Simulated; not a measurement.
# C5H7BCl2O2: a spread of methods and bases

Aim: run C5H7BCl2O2 under a spread of inputs, and see what each costs and gives.

Method: the settings change from run to run; program: unnamed code, Gaussian basis.

## Step 1: The relaxed structure

An earlier PBE0-D4 in a triple-zeta def2 set relaxation fixed the geometry.

SMILES `CC1=CC(C)=[O+][B-](Cl)(Cl)O1`, 17 atoms, charge 0, spin multiplicity 1.

Atoms are counted from 1 here; the program's logs count them from 0.

Bond lengths: C1–C2 1.482 Å, C1–H11 1.092 Å, C1–H12 1.088 Å, C1–H13 1.093 Å, C2–C3 1.387 Å, C2–O10 1.283 Å, C3–C4 1.387 Å, C3–H14 1.079 Å, C4–C5 1.482 Å, C4–O6 1.283 Å, C5–H15 1.088 Å, C5–H16 1.092 Å, C5–H17 1.094 Å, O6–B7 1.491 Å, B7–Cl8 1.837 Å, B7–Cl9 1.811 Å, B7–O10 1.491 Å. Angles: C2–C1–H11 109.3°, C2–C1–H12 112.0°, C2–C1–H13 108.7°, H11–C1–H12 110.0°, H11–C1–H13 107.0°, H12–C1–H13 109.7°, C1–C2–C3 123.0°, C1–C2–O10 115.1°, C3–C2–O10 121.8°, C2–C3–C4 118.4°, C2–C3–H14 120.6°, C4–C3–H14 120.6°, C3–C4–C5 123.0°, C3–C4–O6 121.8°, C5–C4–O6 115.1°, C4–C5–H15 112.0°, C4–C5–H16 109.3°, C4–C5–H17 108.7° and more.

## Step 2: HSE06/aug-pcseg-2

This run has D3(BJ) dispersion.

File in.yaml:

```yaml
crystal:
  periodic: [false, false, false]
  atoms:
    - {symbol: C, position_ang: [1.646621, -1.959810, -0.630262]}
    - {symbol: C, position_ang: [0.917669, -0.726192, -0.251968]}
    - {symbol: C, position_ang: [-0.452515, -0.692621, -0.038951]}
    - {symbol: C, position_ang: [-1.061413, 0.540225, 0.143458]}
    - {symbol: C, position_ang: [-2.531813, 0.713826, 0.206819]}
    - {symbol: O, position_ang: [-0.380279, 1.622582, 0.242073]}
    - {symbol: B, position_ang: [1.101007, 1.595758, 0.407332]}
    - {symbol: Cl, position_ang: [1.464351, 1.601186, 2.208495]}
    - {symbol: Cl, position_ang: [1.815853, 2.994472, -0.494758]}
    - {symbol: O, position_ang: [1.641892, 0.328575, -0.161867]}
    - {symbol: H, position_ang: [2.214608, -1.777659, -1.545260]}
    - {symbol: H, position_ang: [0.974489, -2.803540, -0.771121]}
    - {symbol: H, position_ang: [2.370952, -2.193561, 0.154690]}
    - {symbol: H, position_ang: [-1.044312, -1.590144, -0.126607]}
    - {symbol: H, position_ang: [-3.060823, -0.219303, 0.025138]}
    - {symbol: H, position_ang: [-2.838992, 1.466618, -0.522420]}
    - {symbol: H, position_ang: [-2.796294, 1.099288, 1.195408]}
basis:
  gaussian: {orbitals: aug-pcseg-2}
hamiltonian: {xc: {name: HSE06}, dispersion: d3bj}
```

Started as:

```console
$ dft run in.yaml --threads 5 --pin off --events-out ev --progress --plain --max-ram 66560MiB --backend cuda --devices 0, --max-vram 37GiB
```

Log:

```text
Functional definition: HSE06
  name "HSE06"
  cite "Heyd, Scuseria & Ernzerhof, J. Chem. Phys. 118, 8207 (2003) doi:10.1063/1.1564060"
  cite "Krukau, Vydrov, Izmaylov & Scuseria, J. Chem. Phys. 125, 224106 (2006) doi:10.1063/1.2404663"
  cite "Heyd & Scuseria, J. Chem. Phys. 120, 7274 (2004) doi:10.1063/1.1668634"
  cite "Ernzerhof & Perdew, J. Chem. Phys. 109, 3313 (1998) doi:10.1063/1.476928"
  cite "Perdew, Burke & Ernzerhof, Phys. Rev. Lett. 77, 3865 (1996) doi:10.1103/PhysRevLett.77.3865"
  parent pbe
  parameter a = 0.25
  parameter omega = 0.11/bohr
  # The whole range is PBE's own exchange, as in plane waves. The composition of these papers is wPBEh.
  exchange = pbe_x - a*pbe_x_sr(omega) + a*exact_x_sr(omega)
  correlation = pbe_c
2711 factors; their error is unknown
248 factors; integrals over basis functions are off by at most 1.3e-6 eV
mean field evaluation 1: about -35089.7259 eV, gradient 8.0e1 eV
mean field evaluation 2: about -35085.1345 eV, gradient 9.0e1 eV
mean field evaluation 4: about -35103.1501 eV, gradient 6.2e0 eV
mean field evaluation 8: about -35103.2304 eV, gradient 1.2e-1 eV
mean field evaluation 16: about -35103.3487 eV, gradient 2.5e-4 eV
mean field -35103.34867332 eV, -1290.0242698403 hartree, gradient 7.2e-5 eV, S^2 0.000000; 0 other end points of the search recorded, 0 dependent functions left out
reference -35103.34876007 eV, -1290.0242730283 hartree; 46, 46 occupied and 583, 583 virtual orbitals, 2711 factors
Total energy: -35103.71508589 eV, -1290.0377352536 hartree
```

Run time: 20 s. Hardware: 1 × H100 (card shared with other runs) with 5 threads of AMD EPYC 7R13, shared host; peak host memory 1.2 GiB.

## Step 3: BLYP/STO-3G

Options: atoms shaken by 0.15 Å, D3(BJ) with three-body dispersion.

File in.yaml:

```yaml
crystal:
  periodic: [false, false, false]
  atoms:
    - {symbol: C, position_ang: [1.806291, -1.987940, -0.661668]}
    - {symbol: C, position_ang: [1.278185, -0.719929, -0.259458]}
    - {symbol: C, position_ang: [-0.598443, -0.510255, 0.180536]}
    - {symbol: C, position_ang: [-1.107416, 0.752082, -0.026409]}
    - {symbol: C, position_ang: [-2.484853, 0.574975, 0.417309]}
    - {symbol: O, position_ang: [-0.374825, 1.737178, 0.141496]}
    - {symbol: B, position_ang: [0.928286, 1.776242, 0.286873]}
    - {symbol: Cl, position_ang: [1.267554, 1.727800, 1.875122]}
    - {symbol: Cl, position_ang: [2.060526, 3.256506, -0.332826]}
    - {symbol: O, position_ang: [1.494804, 0.486299, -0.269747]}
    - {symbol: H, position_ang: [2.319300, -1.687677, -1.714369]}
    - {symbol: H, position_ang: [0.957927, -2.723681, -0.437055]}
    - {symbol: H, position_ang: [2.259971, -2.287579, 0.117799]}
    - {symbol: H, position_ang: [-0.739046, -1.721317, -0.065698]}
    - {symbol: H, position_ang: [-2.796054, -0.125101, 0.091325]}
    - {symbol: H, position_ang: [-2.943695, 1.388119, -0.459406]}
    - {symbol: H, position_ang: [-2.717897, 1.047173, 1.402952]}
basis:
  gaussian: {orbitals: STO-3G}
hamiltonian: {xc: {name: BLYP}, dispersion: d3bjatm}
output: {forces: true}
```

Started as:

```console
$ dft run in.yaml --threads 5 --pin off --events-out ev --progress --plain --max-ram 66560MiB --backend cpu
```

Log (excerpt; [...] marks lines left out):

```text
Functional definition: BLYP
  name "BLYP"
  cite "Becke, Phys. Rev. A 38, 3098 (1988) doi:10.1103/PhysRevA.38.3098"
  cite "Lee, Yang & Parr, Phys. Rev. B 37, 785 (1988) doi:10.1103/PhysRevB.37.785"
[...]
881 factors; integrals over basis functions are off by at most 3.6e-5 eV
[...]
mean field -34696.19668732 eV, -1275.0617103322 hartree, gradient 3.1e-5 eV, S^2 0.000000; 0 other end points of the search recorded, 0 dependent functions left out
[...]
reference -34696.19705147 eV, -1275.0617237145 hartree; 46, 46 occupied and 19, 19 virtual orbitals, 881 factors
Total energy: -34697.29357777 eV, -1275.1020203128 hartree
Atom 0 at     1.806291    -1.987940    -0.661668 Å, force    -3.164207     1.573879    -8.318056 eV/Å
Atom 1 at     1.278185    -0.719929    -0.259458 Å, force   -11.430585     0.901973     3.442820 eV/Å
[...]
Atom 7 at     1.267554     1.727800     1.875122 Å, force     2.407868    -0.675924    10.663357 eV/Å
Atom 8 at     2.060526     3.256506    -0.332826 Å, force    -0.872853    -0.433525    -1.316783 eV/Å
Atom 9 at     1.494804     0.486299    -0.269747 Å, force     7.357760     4.314000    -2.920327 eV/Å
Atom 10 at     2.319300    -1.687677    -1.714369 Å, force    -0.761645    -2.472838     2.268721 eV/Å
Atom 11 at     0.957927    -2.723681    -0.437055 Å, force    -0.034429     0.445836    -2.420401 eV/Å
Atom 12 at     2.259971    -2.287579     0.117799 Å, force     7.135018    -2.798355     6.898097 eV/Å
Atom 13 at    -0.739046    -1.721317    -0.065698 Å, force    -1.742094     3.724207     0.881954 eV/Å
Atom 14 at    -2.796054    -0.125101     0.091325 Å, force    -8.945490   -20.360911    -7.469319 eV/Å
Atom 15 at    -2.943695     1.388119    -0.459406 Å, force    -0.144932    -1.806426     2.955088 eV/Å
Atom 16 at    -2.717897     1.047173     1.402952 Å, force    -0.151501    -0.985344    -0.317224 eV/Å
Dipole moment:    -0.440065    -1.483943    -0.459724 e Å
```

It took 1.3 s on 5 threads of AMD EPYC 7R13, shared host.

Largest force 26.480 eV/Å, dipole 7.76 D.

## Step 4: revPBE0/6-31G*

This run has atoms shaken by 0.03 Å, high accuracy, the search for lower states set to full.

File in.yaml:

```yaml
crystal:
  periodic: [false, false, false]
  atoms:
    - {symbol: C, position_ang: [1.641453, -1.983300, -0.560381]}
    - {symbol: C, position_ang: [0.912310, -0.693505, -0.298272]}
    - {symbol: C, position_ang: [-0.425955, -0.689962, -0.115117]}
    - {symbol: C, position_ang: [-1.062292, 0.469127, 0.187557]}
    - {symbol: C, position_ang: [-2.531666, 0.731031, 0.202514]}
    - {symbol: O, position_ang: [-0.360579, 1.569582, 0.184729]}
    - {symbol: B, position_ang: [1.138926, 1.712080, 0.383789]}
    - {symbol: Cl, position_ang: [1.387982, 1.611505, 2.191897]}
    - {symbol: Cl, position_ang: [1.820708, 2.992597, -0.461241]}
    - {symbol: O, position_ang: [1.636792, 0.317987, -0.141022]}
    - {symbol: H, position_ang: [2.235253, -1.760014, -1.570500]}
    - {symbol: H, position_ang: [0.954463, -2.775397, -0.769166]}
    - {symbol: H, position_ang: [2.362642, -2.214375, 0.122135]}
    - {symbol: H, position_ang: [-1.070443, -1.558888, -0.155586]}
    - {symbol: H, position_ang: [-3.087438, -0.217236, 0.013374]}
    - {symbol: H, position_ang: [-2.812029, 1.464085, -0.544570]}
    - {symbol: H, position_ang: [-2.816350, 1.113014, 1.231325]}
basis:
  gaussian: {orbitals: "6-31G*"}
hamiltonian: {xc: {name: revPBE0}}
accuracy: high
scf: {lower_state_search: full}
```

The command is unchanged.

Log (excerpt; [...] marks lines left out):

```text
Functional definition: revPBE0
  name "revPBE0"
  cite "Zhang & Yang, Phys. Rev. Lett. 80, 890 (1998) doi:10.1103/PhysRevLett.80.890"
  cite "Adamo & Barone, J. Chem. Phys. 110, 6158 (1999) doi:10.1063/1.478522"
  cite "Perdew, Burke & Ernzerhof, Phys. Rev. Lett. 77, 3865 (1996) doi:10.1103/PhysRevLett.77.3865"
[...]
4004 factors; integrals over basis functions are off by at most 2.2e-8 eV
[...]
mean field -35108.59569492 eV, -1290.2170943276 hartree, gradient 3.8e-8 eV, S^2 0.000000; 0 other end points of the search recorded, 0 dependent functions left out
reference -35108.59569821 eV, -1290.2170944484 hartree; 46, 46 occupied and 126, 126 virtual orbitals, 4004 factors
Total energy: -35108.59569821 eV, -1290.2170944484 hartree
```

Run time: 11 s. Hardware: 5 threads of AMD EPYC 7R13, shared host; peak memory 1.2 GiB.

## Step 5: wB97X-V/def2-mTZVP

This run has high accuracy.

File in.yaml:

```yaml
crystal:
  periodic: [false, false, false]
  atoms:
    - {symbol: C, position_ang: [1.646621, -1.959810, -0.630262]}
    - {symbol: C, position_ang: [0.917669, -0.726192, -0.251968]}
    - {symbol: C, position_ang: [-0.452515, -0.692621, -0.038951]}
    - {symbol: C, position_ang: [-1.061413, 0.540225, 0.143458]}
    - {symbol: C, position_ang: [-2.531813, 0.713826, 0.206819]}
    - {symbol: O, position_ang: [-0.380279, 1.622582, 0.242073]}
    - {symbol: B, position_ang: [1.101007, 1.595758, 0.407332]}
    - {symbol: Cl, position_ang: [1.464351, 1.601186, 2.208495]}
    - {symbol: Cl, position_ang: [1.815853, 2.994472, -0.494758]}
    - {symbol: O, position_ang: [1.641892, 0.328575, -0.161867]}
    - {symbol: H, position_ang: [2.214608, -1.777659, -1.545260]}
    - {symbol: H, position_ang: [0.974489, -2.803540, -0.771121]}
    - {symbol: H, position_ang: [2.370952, -2.193561, 0.154690]}
    - {symbol: H, position_ang: [-1.044312, -1.590144, -0.126607]}
    - {symbol: H, position_ang: [-3.060823, -0.219303, 0.025138]}
    - {symbol: H, position_ang: [-2.838992, 1.466618, -0.522420]}
    - {symbol: H, position_ang: [-2.796294, 1.099288, 1.195408]}
basis:
  gaussian: {orbitals: def2-mTZVP}
hamiltonian: {xc: {name: wB97X-V}}
accuracy: high
```

Same command.

Log (excerpt; [...] marks lines left out):

```text
Functional definition: wB97X-V
  name "wB97X-V"
  cite "Mardirossian & Head-Gordon, Phys. Chem. Chem. Phys. 16, 9904 (2014) doi:10.1039/C3CP54374A"
  cite "Becke, J. Chem. Phys. 107, 8554 (1997) doi:10.1063/1.475007"
  cite "Vydrov & Van Voorhis, J. Chem. Phys. 133, 244103 (2010) doi:10.1063/1.3521275"
[...]
      + integral(e_c_pw_opposite_spin*poly(b97_u_opposite, cos0, cos1)) + vv10(b, c)
4682 factors; integrals over basis functions are off by at most 2.2e-8 eV
688 factors; integrals over basis functions are off by at most 2.4e-9 eV
[...]
mean field -35116.19035964 eV, -1290.4961931081 hartree, gradient 5.5e-8 eV, S^2 0.000000; 0 other end points of the search recorded, 0 dependent functions left out
reference -35116.19035940 eV, -1290.4961930992 hartree; 46, 46 occupied and 181, 181 virtual orbitals, 4682 factors
Total energy: -35116.19035940 eV, -1290.4961930992 hartree
```

Run time: 44 s. Hardware: 5 threads of AMD EPYC 7R13, shared host; peak memory 2.5 GiB.

## Step 6: B3LYP/def2-SVP

Set apart from the defaults: charge -1, multiplicity 2, restricted open-shell orbitals, atoms shaken by 0.03 Å.

File in.yaml:

```yaml
crystal:
  periodic: [false, false, false]
  atoms:
    - {symbol: C, position_ang: [1.679004, -1.921427, -0.602904]}
    - {symbol: C, position_ang: [0.926220, -0.724868, -0.280757]}
    - {symbol: C, position_ang: [-0.463344, -0.728142, -0.010209]}
    - {symbol: C, position_ang: [-1.090486, 0.496980, 0.163553]}
    - {symbol: C, position_ang: [-2.583109, 0.778750, 0.205902]}
    - {symbol: O, position_ang: [-0.369781, 1.670710, 0.240219]}
    - {symbol: B, position_ang: [1.110885, 1.600338, 0.409290]}
    - {symbol: Cl, position_ang: [1.468941, 1.605463, 2.140063]}
    - {symbol: Cl, position_ang: [1.825765, 3.002434, -0.499473]}
    - {symbol: O, position_ang: [1.671294, 0.265702, -0.128066]}
    - {symbol: H, position_ang: [2.207070, -1.802011, -1.583764]}
    - {symbol: H, position_ang: [0.998447, -2.812822, -0.788116]}
    - {symbol: H, position_ang: [2.368174, -2.195193, 0.148372]}
    - {symbol: H, position_ang: [-1.115053, -1.582281, -0.138834]}
    - {symbol: H, position_ang: [-3.032490, -0.211573, 0.005540]}
    - {symbol: H, position_ang: [-2.867347, 1.485328, -0.544460]}
    - {symbol: H, position_ang: [-2.813913, 1.119739, 1.188129]}
basis:
  gaussian: {orbitals: def2-SVP}
total_charge: -1
magnetization: {spin_polarized: false, initial_magnetization: 1}
hamiltonian: {xc: {name: B3LYP}}
output: {forces: true}
```

Same command.

Log (excerpt; [...] marks lines left out):

```text
Functional definition: B3LYP
  name "B3LYP"
  cite "Stephens, Devlin, Chabalowski & Frisch, J. Phys. Chem. 98, 11623 (1994) doi:10.1021/j100096a001"
  cite "Becke, Phys. Rev. A 38, 3098 (1988) doi:10.1103/PhysRevA.38.3098"
  cite "Lee, Yang & Parr, Phys. Rev. B 37, 785 (1988) doi:10.1103/PhysRevB.37.785"
  cite "Vosko, Wilk & Nusair, Can. J. Phys. 58, 1200 (1980) doi:10.1139/p80-159"
[...]
1810 factors; integrals over basis functions are off by at most 1.4e-3 eV
[...]
mean field -35104.77547972 eV, -1290.0767040081 hartree, gradient 7.6e-5 eV, S^2 0.750000; 0 other end points of the search recorded, 0 dependent functions left out
[...]
reference -35104.77577840 eV, -1290.0767149846 hartree; 47, 46 occupied and 136, 137 virtual orbitals, 1810 factors
Total energy: -35104.77577840 eV, -1290.0767149846 hartree
[...]
Atom 7 at     1.468941     1.605463     2.140063 Å, force     0.724301     0.217548     2.440527 eV/Å
Atom 8 at     1.825765     3.002434    -0.499473 Å, force     0.616455     0.704546    -0.544719 eV/Å
Atom 9 at     1.671294     0.265702    -0.128066 Å, force     2.272144     5.783394     0.551641 eV/Å
Atom 10 at     2.207070    -1.802011    -1.583764 Å, force     0.230649     0.058421     0.433997 eV/Å
Atom 11 at     0.998447    -2.812822    -0.788116 Å, force     0.497856     0.680932     0.336891 eV/Å
Atom 12 at     2.368174    -2.195193     0.148372 Å, force     1.455984    -0.398821     1.233158 eV/Å
Atom 13 at    -1.115053    -1.582281    -0.138834 Å, force     0.147483    -0.554601    -0.055220 eV/Å
Atom 14 at    -3.032490    -0.211573     0.005540 Å, force    -0.581177     0.319391     0.128346 eV/Å
Atom 15 at    -2.867347     1.485328    -0.544460 Å, force    -0.393650     0.885276    -0.753554 eV/Å
Atom 16 at    -2.813913     1.119739     1.188129 Å, force    -0.776355     0.618919     1.172026 eV/Å
Dipole moment:    -0.317143    -0.479024    -0.092550 e Å
```

Run time: 6 s. Hardware: 5 threads of AMD EPYC 7R13, shared host.

Largest force 6.238 eV/Å.

## Step 7: CAM-B3LYP/STO-3G

This run has D3(BJ) dispersion, relativity set to scalar.

File in.yaml:

```yaml
crystal:
  periodic: [false, false, false]
  atoms:
    - {symbol: C, position_ang: [1.646621, -1.959810, -0.630262]}
    - {symbol: C, position_ang: [0.917669, -0.726192, -0.251968]}
    - {symbol: C, position_ang: [-0.452515, -0.692621, -0.038951]}
    - {symbol: C, position_ang: [-1.061413, 0.540225, 0.143458]}
    - {symbol: C, position_ang: [-2.531813, 0.713826, 0.206819]}
    - {symbol: O, position_ang: [-0.380279, 1.622582, 0.242073]}
    - {symbol: B, position_ang: [1.101007, 1.595758, 0.407332]}
    - {symbol: Cl, position_ang: [1.464351, 1.601186, 2.208495]}
    - {symbol: Cl, position_ang: [1.815853, 2.994472, -0.494758]}
    - {symbol: O, position_ang: [1.641892, 0.328575, -0.161867]}
    - {symbol: H, position_ang: [2.214608, -1.777659, -1.545260]}
    - {symbol: H, position_ang: [0.974489, -2.803540, -0.771121]}
    - {symbol: H, position_ang: [2.370952, -2.193561, 0.154690]}
    - {symbol: H, position_ang: [-1.044312, -1.590144, -0.126607]}
    - {symbol: H, position_ang: [-3.060823, -0.219303, 0.025138]}
    - {symbol: H, position_ang: [-2.838992, 1.466618, -0.522420]}
    - {symbol: H, position_ang: [-2.796294, 1.099288, 1.195408]}
basis:
  gaussian: {orbitals: STO-3G}
hamiltonian: {xc: {name: CAM-B3LYP}, dispersion: d3bj, pseudopotentials: {relativity: scalar}}
```

The command is unchanged.

Log (excerpt; [...] marks lines left out):

```text
Functional definition: CAM-B3LYP
  name "CAM-B3LYP"
  cite "Yanai, Tew & Handy, Chem. Phys. Lett. 393, 51 (2004) doi:10.1016/j.cplett.2004.06.011"
  cite "Iikura, Tsuneda, Yanai & Hirao, J. Chem. Phys. 115, 3540 (2001) doi:10.1063/1.1383587"
  cite "Becke, Phys. Rev. A 38, 3098 (1988) doi:10.1103/PhysRevA.38.3098"
  cite "Lee, Yang & Parr, Phys. Rev. B 37, 785 (1988) doi:10.1103/PhysRevB.37.785"
  cite "Vosko, Wilk & Nusair, Can. J. Phys. 58, 1200 (1980) doi:10.1139/p80-159"
[...]
  # Exact exchange under (alpha + beta erf(omega r))/r, Becke's under what is left of 1/r.
[...]
875 factors; integrals over basis functions are off by at most 4.3e-5 eV
326 factors; integrals over basis functions are off by at most 2.6e-6 eV
[...]
mean field -34773.92218411 eV, -1277.9180696550 hartree, gradient 1.3e-5 eV, S^2 0.000000; 0 other end points of the search recorded, 0 dependent functions left out
reference -34773.92231942 eV, -1277.9180746277 hartree; 46, 46 occupied and 19, 19 virtual orbitals, 875 factors
Total energy: -34774.35009975 eV, -1277.9337952646 hartree
Relativity: scalar
```

It took 1.1 s on 5 threads of AMD EPYC 7R13, shared host.

## Step 8: r2SCAN50/def2-TZVPD

Options: density fitting with cc-pVTZ-jkfit, D3(BJ) dispersion, high accuracy, the search for lower states set to off.

in.yaml: that of step 7 with these lines changed.

```diff
@@ -21,3 +21,5 @@
 basis:
-  gaussian: {orbitals: STO-3G}
-hamiltonian: {xc: {name: CAM-B3LYP}, dispersion: d3bj, pseudopotentials: {relativity: scalar}}
+  gaussian: {orbitals: def2-TZVPD, fitting: {mean_field: cc-pVTZ-jkfit}}
+hamiltonian: {xc: {name: r2SCAN50}, dispersion: d3bj}
+accuracy: high
+scf: {lower_state_search: off}
```

Started as:

```console
$ dft run in.yaml --threads 5 --pin off --events-out ev --progress --plain --max-ram 66560MiB --backend cuda --devices 0, --max-vram 37GiB
```

Log (excerpt; [...] marks lines left out):

```text
Warning: the engine holds no damping parameters fitted to this dispersion correction and functional, so the run takes those fitted to r2scan50 beside the three-body term, which d3bj leaves out (hamiltonian.dispersion, under Limitations)
Functional definition: r2SCAN50
  name "r2SCAN50"
  cite "Bursch, Neugebauer, Ehlert & Grimme, J. Chem. Phys. 156, 134105 (2022) doi:10.1063/5.0086040"
  cite "Furness, Kaplan, Ning, Perdew & Sun, J. Phys. Chem. Lett. 11, 8208 (2020) doi:10.1021/acs.jpclett.0c02405"
  cite "Furness, Kaplan, Ning, Perdew & Sun, J. Phys. Chem. Lett. 11, 9248 (2020) doi:10.1021/acs.jpclett.0c03077"
  parent r2scan
[...]
1084 factors; integrals over basis functions are off by at most 6.8e-1 eV
[...]
mean field -35114.10174076 eV, -1290.4194377799 hartree, gradient 4.4e-8 eV, S^2 0.000000; 0 other end points of the search recorded, 0 dependent functions left out
reference -35114.10174193 eV, -1290.4194378229 hartree; 46, 46 occupied and 411, 411 virtual orbitals, 1084 factors
Total energy: -35114.30454304 eV, -1290.4268906263 hartree
Checks for a lower state left out: stability, starts, cluster_reference, orbital_swaps, neighbouring_geometries, increment
```

Run time: 20 s. Hardware: 1 × H100 (card shared with other runs) with 5 threads of AMD EPYC 7R13, shared host.

[end of part 1 of 2]
